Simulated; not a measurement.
# MgB2: a listed cell, distorted in several ways

How do energy, forces, pressure and gap of MgB2 change under moves of single atoms, further strains and shifts, swapped elements, distortions that keep the symmetry? Each case is one self-consistent run.

Program: an electronic-structure code. Level of theory: DFT PBEsol, scalar-relativistic, plane waves, PAW. These are calculated values, not measurements.

3 further runs of the same task are left out: 1 that didn't finish, 2 set aside as unsound or not needed.

**1. The structure to begin with**

The structure is hexagonal, space group P6/mmm (No. 191). Conventional cell: a = 3.085 Å, b = 3.085 Å, c = 3.523 Å, α = 90.00°, β = 90.00°, γ = 120.00°. Mg (site symmetry 6/mmm) is surrounded by 12 B at 2.51 Å. B (site symmetry -6m2) has 3 B at 1.78 Å and 6 Mg at 2.51 Å as nearest neighbours.

Coordinates:

```
Mg B
1.0
     3.08500    0.00000    0.00000
    -1.54250    2.67169    0.00000
     0.00000    0.00000    3.52300
Mg B
1 2
Direct
  0.00000 0.00000 0.00000
  0.33333 0.66667 0.50000
  0.66667 0.33333 0.50000
```

The structure comes from the Crystallography Open Database.

**2. A distortion of lower symmetry**

What differs from the listed cell: strain xx, yy, zz, yz, xz, xy = -2.4, +7.3, -1.1, +4.6, +0.0, +0.0 %; atoms moved by 0.03 Å root mean square, at most 0.04 Å.

Contents of input.yaml:

```yaml
crystal:
  lattice:
    - [3.0122563889, 0.0, 0.0]
    - [-1.5061281945, 2.8655200173, 0.12172215]
    - [0.0, 0.16050788, 3.48308441]
  atoms:
    - { symbol: Mg, position: [0.0050907273, 0.0101814547, -0.0010254496] }
    - { symbol: B, position: [0.3358042703, 0.6716085405, 0.5028328162] }
    - { symbol: B, position: [0.6591050024, 0.3182100048, 0.4981926334] }
basis:
  ecutwfc: 420
kpoints:
  mp_grid: { grid: [14, 14, 10] }
hamiltonian:
  xc: pbesol
scf:
  occupations: { method: gaussian, width: 0.1 }
output:
  forces: true
  stress: true
  eigenvalues: true
  populations: true
```

Started as:

```sh
$ dft run input.yaml --threads 1 --pin off --max-ram 1331MiB --backend cpu --events-out ev --progress --plain --runs-dir out
```

Log, cut to the lines that bear on the results:

```text
Warning: RAYON_NUM_THREADS=1 ignored (pool sized by the plan → 1); use --threads N
[...]
Pseudopotentials: kind: paw
Pseudopotential: Mg, paw, valence charge 10, recommended cutoff 420 eV (normal), Mg.paw
Pseudopotential: B, paw, valence charge 3, recommended cutoff 420 eV (normal), B.paw
Functional definition: PBEsol
[...]
Crystal: 3 atoms, lattice volume = 30.006 Å³
Basis set: ecut = 420 eV, 593 PW (Γ), exchange–correlation on 48×48×48 points (8 copies of the dense FFT grid, shifted against one another)
Bands: 12, of which v1, the nominal top of the filled ones, is band 8 counted from 1 (7 counted from 0)
Symmetry: 2 space group operations
Space group: Cm (ITA 8), of the structure as read, at distance tolerance 3.1e-5 Å
k-points: 534 of 1960 (time reversal used)
[...]
SCF iter   1: F=—  HF=-2217.531642 eV  |F-HF|=—  |Δ(HF+E_count)|=         —  Δρ=4.08e-3  dr2=6.01e-3  ethr=1.77e-3  ⟨swp⟩=5.0  Hψ=33683  notcnv=0
[...]
SCF iter   6: F=-2217.529927 eV  HF=-2217.529927 eV  |F-HF|=7.01e-8  |Δ(HF+E_count)|=   4.81e-7  Δρ=1.58e-5  dr2=7.75e-8  ethr=6.25e-10  ⟨swp⟩=5.5  Hψ=30320  notcnv=0
[...]
SCF converged after 6 iterations
Free energy (F): -2217.529927 eV
[...]
E sigma→0 (E₀):  -2217.528185 eV
Entropy (-TS):   -0.003484 eV (-1.161 meV/atom)
Fermi energy:    8.823558 eV
[...]
--- Forces (eV/Å), atoms counted from 1 ---
  atom   1  Mg     0.00000000    -0.17359530     0.11477011
  atom   2  B      0.00000000    -0.15455943    -0.09347262
  atom   3  B     -0.00000000     0.32811563    -0.02126333
[...]
--- Stress (GPa, compression-positive) ---
        1.635604       0.000000       0.000000
        0.000000     -28.285653      -5.642110
        0.000000      -5.642110       2.754836
  P = ⅓ Tr σ = -7.9651 GPa (-79.651 kbar)
--- Band table (eV; the first three rows and the last of 534) ---
  k-point 0: bands = ["-65.9253", "-32.8742", "-32.8590", "-32.8548", "-3.3922", "6.3073", "8.2830", "9.6581", "10.9646", "13.7577", "14.8354", "16.6968"]
[...]
--- Löwdin populations: 3 sites ---
  site symbol       q [e]
     0     Mg      8.3488
     1      B      3.7832
     2      B      3.7918
  spilling = 0.004765 (of n_electrons = 16.000000)
```

Run time: 38 s. Hardware: 1 thread of an Arm CPU, shared host; peak memory 0.53 GiB.

Per atom:

| atom | Löwdin electrons |
| --- | --- |
| Mg1 | 8.35 |
| B2 | 3.78 |
| B3 | 3.79 |

**3. Substitution of an element, cell strained: B → Sc, first probe**

What differs from the listed cell: Sc takes all sites of B, and lengths are scaled by 1.334 as a first guess of the size; strain xx, yy, zz, yz, xz, xy = +1.3, +1.3, +7.3, +0.0, +0.0, +0.0 %.

Contents of input.yaml:

```yaml
crystal:
  lattice:
    - [4.167143056, 0.0, 0.0]
    - [-2.083571528, 3.6088517477, 0.0]
    - [0.0, 0.0, 5.0407585429]
  atoms:
    - { symbol: Mg, position: [0.0, 0.0, 0.0] }
    - { symbol: Sc, position: [0.3333333333, 0.6666666667, 0.5] }
    - { symbol: Sc, position: [0.6666666667, 0.3333333333, 0.5] }
basis:
  ecutwfc: 420
kpoints:
  mp_grid: { grid: [6, 6, 4] }
hamiltonian:
  xc: pbesol
scf:
  occupations: { method: gaussian, width: 0.1 }
output:
  forces: true
  stress: true
  eigenvalues: true
```

Started as:

```sh
$ dft run input.yaml --threads 1 --pin off --max-ram 1331MiB --backend cpu --events-out ev --progress --plain --runs-dir out
```

Log, cut to the lines that bear on the results:

```text
Warning: RAYON_NUM_THREADS=1 ignored (pool sized by the plan → 1); use --threads N
[...]
[... 2 set-up lines as earlier in the session ...]
Pseudopotential: Sc, paw, valence charge 11, recommended cutoff 420 eV (normal), Sc.paw
[... 1 set-up line as earlier in the session ...]
[...]
Crystal: 3 atoms, lattice volume = 75.806 Å³
Basis set: ecut = 420 eV, 1463 PW (Γ), exchange–correlation on 60×60×72 points (8 copies of the dense FFT grid, shifted against one another)
Bands: 20, of which v1, the nominal top of the filled ones, is band 16 counted from 1 (15 counted from 0)
Symmetry: 24 space group operations
Space group: P6/mmm (ITA 191), of the structure as read, at distance tolerance 4.2e-5 Å
k-points: 21 of 144
[...]
SCF iter   1: F=—  HF=-6130.995994 eV  |F-HF|=—  |Δ(HF+E_count)|=         —  Δρ=9.61e-3  dr2=9.44e-2  ethr=1.77e-3  ⟨swp⟩=4.2  Hψ=1612  notcnv=0
[...]
SCF iter   7: F=-6130.970767 eV  HF=-6130.970768 eV  |F-HF|=3.83e-8  |Δ(HF+E_count)|=   6.08e-8  Δρ=9.69e-6  dr2=7.89e-8  ethr=3.13e-10  ⟨swp⟩=6.0  Hψ=1788  notcnv=0
[...]
SCF converged after 7 iterations
Free energy (F): -6130.970767 eV
[...]
E sigma→0 (E₀):  -6130.958388 eV
Entropy (-TS):   -0.024760 eV (-8.253 meV/atom)
Fermi energy:    7.227311 eV
[...]
--- Forces (eV/Å), atoms counted from 1 ---
  atom   1  Mg    -0.00000000    -0.00000000     0.00000000
  atom   2  Sc    -0.00000000     0.00000000     0.00000000
  atom   3  Sc    -0.00000000    -0.00000000     0.00000000
[...]
--- Stress (GPa, compression-positive) ---
        8.323250      -0.000000      -0.000000
        0.000000       8.323250      -0.000000
       -0.000000      -0.000000     -11.429413
  P = ⅓ Tr σ = 1.7390 GPa (17.390 kbar)
--- Band table (eV; the first three rows and the last of 21) ---
  k-point 0: bands = ["-68.1109", "-42.1449", "-41.3642", "-35.0536", "-35.0536", "-35.0415", "-21.5563", "-21.5563", "-20.6800", "-20.1161", "-19.8827", "-19.8827", "2.1734", "6.1128", "7.7829", "7.8322", "7.8322", "7.9959", "7.9959", "9.0838"]
[...]
```

Run time: 3.5 s. Hardware: 1 thread of an Arm CPU, shared host; peak memory 0.38 GiB.

**4. Substitution of an element, cell strained: B → Sc**

Edit input.yaml of step 3 so:

```diff
@@ -12,3 +12,3 @@
 kpoints:
-  mp_grid: { grid: [6, 6, 4] }
+  mp_grid: { grid: [12, 12, 8] }
 hamiltonian:
```

Started as:

```sh
$ dft run input.yaml --threads 1 --pin off --max-ram 1331MiB --backend cpu --events-out ev --progress --plain --runs-dir out
```

Log, cut to the lines that bear on the results:

```text
Warning: RAYON_NUM_THREADS=1 ignored (pool sized by the plan → 1); use --threads N
[...]
[... 4 set-up lines as earlier in the session ...]
[...]
Crystal: 3 atoms, lattice volume = 75.806 Å³
Basis set: ecut = 420 eV, 1463 PW (Γ), exchange–correlation on 60×60×72 points (8 copies of the dense FFT grid, shifted against one another)
Bands: 20, of which v1, the nominal top of the filled ones, is band 16 counted from 1 (15 counted from 0)
[... 2 set-up lines as earlier in the session ...]
k-points: 95 of 1152
[...]
SCF iter   1: F=—  HF=-6130.995984 eV  |F-HF|=—  |Δ(HF+E_count)|=         —  Δρ=1.00e-2  dr2=9.66e-2  ethr=1.77e-3  ⟨swp⟩=4.0  Hψ=7241  notcnv=0
[...]
SCF iter   7: F=-6130.968901 eV  HF=-6130.968901 eV  |F-HF|=3.91e-8  |Δ(HF+E_count)|=   8.49e-8  Δρ=1.11e-5  dr2=9.60e-8  ethr=3.13e-10  ⟨swp⟩=5.7  Hψ=7977  notcnv=0
[...]
SCF converged after 7 iterations
Free energy (F): -6130.968901 eV
[...]
E sigma→0 (E₀):  -6130.954115 eV
Entropy (-TS):   -0.029571 eV (-9.857 meV/atom)
Fermi energy:    7.259095 eV
[...]
--- Forces (eV/Å), atoms counted from 1 ---
  atom   1  Mg    -0.00000000     0.00000000     0.00000000
  atom   2  Sc    -0.00000000     0.00000000     0.00000000
  atom   3  Sc    -0.00000000    -0.00000000     0.00000000
[...]
--- Stress (GPa, compression-positive) ---
        7.813895       0.000000      -0.000000
       -0.000000       7.813895      -0.000000
        0.000000      -0.000000     -11.210782
  P = ⅓ Tr σ = 1.4723 GPa (14.723 kbar)
--- Band table (eV; the first three rows and the last of 95) ---
  k-point 0: bands = ["-68.1115", "-42.1285", "-41.3470", "-35.0549", "-35.0549", "-35.0404", "-21.5475", "-21.5475", "-20.6516", "-20.0867", "-19.8733", "-19.8733", "2.1745", "6.1224", "7.7872", "7.8459", "7.8459", "7.9998", "7.9998", "9.0893"]
[...]
```

Wall time 13 s (1 thread of an Arm CPU, shared host); peak memory 0.45 GiB.

**5. A change within the space group**

Against the listed cell: strain xx, yy, zz, yz, xz, xy = +1.6, +1.6, +3.1, +0.0, +0.0, +0.0 %.

Contents of input.yaml:

```yaml
crystal:
  lattice:
    - [3.1348543169, 0.0, 0.0]
    - [-1.5674271585, 2.7148634756, 0.0]
    - [0.0, 0.0, 3.63277668]
  atoms:
    - { symbol: Mg, position: [0.0, 0.0, 0.0] }
    - { symbol: B, position: [0.3333333333, 0.6666666667, 0.5] }
    - { symbol: B, position: [0.6666666667, 0.3333333333, 0.5] }
basis:
  ecutwfc: 420
kpoints:
  mp_grid: { grid: [15, 15, 12] }
hamiltonian:
  xc: pbesol
scf:
  occupations: { method: gaussian, width: 0.1 }
output:
  forces: true
  stress: true
  eigenvalues: true
```

Started as:

```sh
$ dft run input.yaml --threads 1 --pin off --max-ram 1331MiB --backend cpu --events-out ev --progress --plain --runs-dir out
```

Log, cut to the lines that bear on the results:

```text
Warning: RAYON_NUM_THREADS=1 ignored (pool sized by the plan → 1); use --threads N
[...]
[... 4 set-up lines as earlier in the session ...]
[...]
Crystal: 3 atoms, lattice volume = 30.917 Å³
Basis set: ecut = 420 eV, 565 PW (Γ), exchange–correlation on 48×48×50 points (8 copies of the dense FFT grid, shifted against one another)
Bands: 12, of which v1, the nominal top of the filled ones, is band 8 counted from 1 (7 counted from 0)
[... 1 set-up line as earlier in the session ...]
Space group: P6/mmm (ITA 191), of the structure as read, at distance tolerance 3.1e-5 Å
k-points: 189 of 2700
[...]
SCF iter   1: F=—  HF=-2217.706224 eV  |F-HF|=—  |Δ(HF+E_count)|=         —  Δρ=3.90e-3  dr2=6.66e-3  ethr=1.77e-3  ⟨swp⟩=5.0  Hψ=11878  notcnv=0
[...]
SCF iter   6: F=-2217.704479 eV  HF=-2217.704479 eV  |F-HF|=2.03e-10  |Δ(HF+E_count)|=   3.72e-9  Δρ=1.64e-6  dr2=8.37e-10  ethr=3.40e-10  ⟨swp⟩=2.2  Hψ=8238  notcnv=0
[...]
SCF converged after 6 iterations
Free energy (F): -2217.704479 eV
[...]
E sigma→0 (E₀):  -2217.702628 eV
Entropy (-TS):   -0.003701 eV (-1.234 meV/atom)
Fermi energy:    8.492582 eV
[...]
--- Forces (eV/Å), atoms counted from 1 ---
  atom   1  Mg    -0.00000000     0.00000000     0.00000000
  atom   2  B     -0.00000000    -0.00000000     0.00000000
  atom   3  B      0.00000000     0.00000000    -0.00000000
[...]
--- Stress (GPa, compression-positive) ---
      -11.207978       0.000000      -0.000000
        0.000000     -11.207978       0.000000
        0.000000       0.000000      -9.708063
  P = ⅓ Tr σ = -10.7080 GPa (-107.080 kbar)
--- Band table (eV; the first three rows and the last of 189) ---
  k-point 0: bands = ["-66.4697", "-33.4116", "-33.4116", "-33.3920", "-3.5397", "5.5547", "8.9010", "8.9010", "9.7319", "14.6543", "14.6543", "16.1565"]
[...]
```

Run time: 6.1 s. Hardware: 1 thread of an Arm CPU, shared host; peak memory 0.38 GiB.

[end of part 1 of 2]
